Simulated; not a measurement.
# SbH2+ (singlet): the correlation ladder at angle H2–Sb1–H3 = 87.3°, def2-SVP, part 2 of 2

Gaussian basis; def2-SVP, core rule «outside noble gas», up to 9 orbitals frozen. The steps go on from the part before.

## 13. CASSCF and MRCISD+Q(relaxed), 6 electrons in 6 orbitals

Contents of in.yaml:

```yaml
crystal:
  periodic: [false, false, false]
  atoms:
    - {symbol: Sb, position_ang: [0.000000, -0.020134, 0.000000]}
    - {symbol: H, position_ang: [0.000000, 1.216100, -1.179315]}
    - {symbol: H, position_ang: [0.000000, 1.216107, 1.179309]}
basis:
  gaussian: {orbitals: def2-SVP}
total_charge: 1
correlation: {method: fic_mrcisd_q_relaxed, electrons: outside_noble_gas, active_space: {window: {electrons: 6, orbitals: 6}, shells: [{species: H, l: s, shell: 1}, {species: Sb, l: s, shell: 5}, {species: Sb, l: p, shell: 5}]}}
```

Launch:

```sh
$ dft run in.yaml --threads 1 --pin off --events-out ev --progress --plain --max-ram 2393MiB
```

Log, shortened:

```text
Functional definition: HF
  name "HF"
  cite "Fock, Z. Phys. 61, 126 (1930) doi:10.1007/BF01340294"
  parent pbe
[...]
770 factors; integrals over basis functions are off by at most 2.2e-7 eV
[...]
mean field -6533.21417932 eV, -240.0911927182 hartree, gradient 2.4e-6 eV, S^2 0.000000; 0 other end points of the search recorded, 0 dependent functions left out; unrestricted orbitals would lower it
reference -6533.21417932 eV, -240.0911927182 hartree; 12, 12 occupied and 24, 24 virtual orbitals, 770 factors
state -6534.63529524 eV, -240.1434177652 hartree
contracted CI cycle   1: correlation 0.00000000 eV, 0.0000000000 hartree, residual 8.88e0 eV
contracted CI cycle   2: correlation -1.36649166 eV, -0.0502176423 hartree, residual 2.00e0 eV
contracted CI cycle   3: correlation -1.43753974 eV, -0.0528286111 hartree, residual 6.73e-1 eV
contracted CI cycle   4: correlation -1.44634240 eV, -0.0531521030 hartree, residual 2.36e-1 eV
contracted CI cycle   5: correlation -1.44752420 eV, -0.0531955332 hartree, residual 9.27e-2 eV
contracted CI cycle   6: correlation -1.44770794 eV, -0.0532022854 hartree, residual 4.28e-2 eV
contracted CI cycle   7: correlation -1.44774940 eV, -0.0532038092 hartree, residual 2.16e-2 eV
contracted CI cycle   8: correlation -1.44776050 eV, -0.0532042172 hartree, residual 1.07e-2 eV
contracted CI cycle   9: correlation -1.44776315 eV, -0.0532043144 hartree, residual 5.38e-3 eV
contracted CI cycle  10: correlation -1.44776380 eV, -0.0532043385 hartree, residual 2.04e-3 eV
contracted CI cycle  11: correlation -1.44776389 eV, -0.0532043415 hartree, residual 7.62e-4 eV
state -6534.63529524 eV, -240.1434177652 hartree; corrected -6536.13040671 eV, -240.1983620985 hartree
Total energy: -6536.13040671 eV, -240.1983620985 hartree
Checks for a lower state left out: starts, orbital_swaps
```

Run time: 5.5 s. Hardware: 1 thread of Intel Xeon at 2.50GHz, shared host.

From the report: 104 determinants; active occupations 1.98, 1.96, 1.93, 0.05, 0.04, 0.03.

## 14. CASSCF and NEVPT2, 6 electrons in 6 orbitals

Contents of in.yaml:

```yaml
crystal:
  periodic: [false, false, false]
  atoms:
    - {symbol: Sb, position_ang: [0.000000, -0.020134, 0.000000]}
    - {symbol: H, position_ang: [0.000000, 1.216100, -1.179315]}
    - {symbol: H, position_ang: [0.000000, 1.216107, 1.179309]}
basis:
  gaussian: {orbitals: def2-SVP}
total_charge: 1
correlation: {method: sc_nevpt2, electrons: outside_noble_gas, active_space: {window: {electrons: 6, orbitals: 6}, shells: [{species: H, l: s, shell: 1}, {species: Sb, l: s, shell: 5}, {species: Sb, l: p, shell: 5}]}}
```

Launched as before.

Log:

```text
Functional definition: HF
  name "HF"
  cite "Fock, Z. Phys. 61, 126 (1930) doi:10.1007/BF01340294"
  parent pbe
  exchange = exact_x
  correlation = 0
770 factors; integrals over basis functions are off by at most 2.2e-7 eV
mean field evaluation 1: about -6532.9809 eV, gradient 7.0e0 eV
mean field evaluation 2: about -6532.9853 eV, gradient 7.0e0 eV
mean field evaluation 4: about -6533.2138 eV, gradient 3.1e-1 eV
mean field evaluation 8: about -6533.2142 eV, gradient 3.0e-4 eV
mean field -6533.21417932 eV, -240.0911927182 hartree, gradient 2.4e-6 eV, S^2 0.000000; 0 other end points of the search recorded, 0 dependent functions left out; unrestricted orbitals would lower it
reference -6533.21417932 eV, -240.0911927182 hartree; 12, 12 occupied and 24, 24 virtual orbitals, 770 factors
state -6534.63529524 eV, -240.1434177652 hartree
state -6534.63529524 eV, -240.1434177652 hartree; corrected -6535.69216931 eV, -240.1822571709 hartree
Total energy: -6535.69216931 eV, -240.1822571709 hartree
Checks for a lower state left out: starts, orbital_swaps
```

Run time: 3.6 s. Hardware: 1 thread of Intel Xeon at 2.50GHz, shared host.

From the report: 104 determinants; active occupations 1.98, 1.96, 1.93, 0.05, 0.04, 0.03.

## 15. Full CI

Contents of in.yaml:

```yaml
crystal:
  periodic: [false, false, false]
  atoms:
    - {symbol: Sb, position_ang: [0.000000, -0.020134, 0.000000]}
    - {symbol: H, position_ang: [0.000000, 1.216100, -1.179315]}
    - {symbol: H, position_ang: [0.000000, 1.216107, 1.179309]}
basis:
  gaussian: {orbitals: def2-SVP}
total_charge: 1
correlation: {method: fci, electrons: outside_noble_gas}
```

The command is unchanged.

Log:

```text
Functional definition: HF
  name "HF"
  cite "Fock, Z. Phys. 61, 126 (1930) doi:10.1007/BF01340294"
  parent pbe
  exchange = exact_x
  correlation = 0
770 factors; integrals over basis functions are off by at most 2.2e-7 eV
mean field evaluation 1: about -6532.9809 eV, gradient 7.0e0 eV
mean field evaluation 2: about -6532.9853 eV, gradient 7.0e0 eV
mean field evaluation 4: about -6533.2138 eV, gradient 3.1e-1 eV
mean field evaluation 8: about -6533.2142 eV, gradient 3.0e-4 eV
mean field -6533.21417932 eV, -240.0911927182 hartree, gradient 2.4e-6 eV, S^2 0.000000; 0 other end points of the search recorded, 0 dependent functions left out; unrestricted orbitals would lower it
9 core orbitals not correlated: weight in the atoms' cores, before any rotation towards them, 0.999 or more for the frozen orbitals, at most 0.000 for the correlated occupied ones
reference -6533.21417932 eV, -240.0911927182 hartree; 3, 3 occupied and 24, 24 virtual orbitals, 770 factors
state -6536.10908562 eV, -240.1975785625 hartree
Total energy: -6536.10908562 eV, -240.1975785625 hartree
```

Run time: 20 s. Hardware: 1 thread of Intel Xeon at 2.50GHz, shared host; peak memory 0.27 GiB.

From the report: 2,148,761 determinants, symmetry A1.

## 16. How many determinants matter

Natural occupations of the FCI state about the gap (report; correlated orbitals 1 to 10): 1.964, 1.942, 1.916, 0.049, 0.047, 0.033, 0.010, 0.007, 0.006, 0.006. The count of effectively unpaired electrons, Σ n²(2 − n)², is 0.07; a single determinant of this spin has 0.

## 17. All levels against the top one

The yardstick is full CI for this spin, exact in this basis with these frozen cores. Rows without a time come out of other runs: HF, MP2 and CCSD of CCSD(T), CCSDT of CCSDT(Q), CASSCF and MRCISD of the multireference runs. The times of RCCSD(T) include forces.

Differences are taken before rounding.

```
                   method  energy from the lowest RHF (kcal/mol)  from FCI (kcal/mol)   time
                      RHF                                   0.00               +66.76       
                      UHF                                  -0.03               +66.73  3.5 s
                     RMP2                                 -49.45               +17.31       
                     CISD                                 -62.64                +4.12  3.2 s
                    RCCSD                                 -65.24                +1.52       
                 RCCSD(T)                                 -66.40                +0.36  3.3 s
                  BCCD(T)                                 -66.41                +0.35  2.9 s
                   RCCSDT                                 -66.70                +0.06       
                RCCSDT(Q)                                 -66.75                +0.01    6 s
                  RCCSDTQ                                 -66.76                 0.00   23 s
              CASSCF pair                                 -11.04               +55.72       
              NEVPT2 pair                                 -51.23               +15.53  3.5 s
              MRCISD pair                                 -64.06                +2.70       
            MRCISD+Q pair                                 -67.57                -0.81  7.5 s
           CASSCF valence                                 -32.77               +33.99       
           NEVPT2 valence                                 -57.14                +9.61  3.6 s
           MRCISD valence                                 -65.71                +1.05       
         MRCISD+Q valence                                 -66.76                 0.00  4.8 s
MRCISD+Q(relaxed) valence                                 -67.25                -0.49  5.5 s
                      FCI                                 -66.76                    0   20 s
```

Among the levels timed on like hardware and quicker than the yardstick, those that no quicker one beats, quickest first: BCCD(T) (2.9 s, +0.35 kcal/mol); MRCISD+Q valence (4.8 s, 0.00 kcal/mol).

Not comparable, so not listed: CCSD(T) on UHF; CCSDT(Q) on UHF (they don't share determinant, frozen orbitals or solution with the rows shown, or repeat one).

## 18. Summary of results

What follows sums up all 2 parts.

| quantity | value |
| --- | --- |
| FCI below the RHF energy | -2.8949 eV |
| RMP2 from FCI | +17.31 kcal/mol |
| RCCSD from FCI | +1.52 kcal/mol |
| RCCSD(T) from FCI | +0.36 kcal/mol |
| RCCSDT(Q) from FCI | +0.01 kcal/mol |
| NEVPT2 pair from FCI | +15.53 kcal/mol |
| MRCISD+Q pair from FCI | -0.81 kcal/mol |
| NEVPT2 valence from FCI | +9.61 kcal/mol |
| levels within 1 kcal/mol (43 meV) | RCCSD(T), BCCD(T), RCCSDT, RCCSDT(Q), RCCSDTQ, MRCISD+Q pair, MRCISD+Q valence, MRCISD+Q(relaxed) valence |
| T1 diagnostic | 0.013 |
| effectively unpaired electrons | 0.07 |

In words: RCCSD(T) lands +0.36 kcal/mol from the yardstick (0.5 % of the correlation energy). MRCISD+Q pair, MRCISD+Q(relaxed) valence fall below full CI: the +Q correction isn't variational, and the cores differ from full CI's. One determinant dominates. Of the multireference levels listed MRCISD+Q valence comes nearest in total energy (0.00 kcal/mol), which doesn't show that its space is the better one. These misses are within one basis, not against nature.

MRCISD+Q valence reaches 0.00 kcal/mol from the reference in 4.8 s, where FCI took 20 s; the quickest level in the cost chart, BCCD(T), takes 2.9 s and misses by 0.35 kcal/mol.
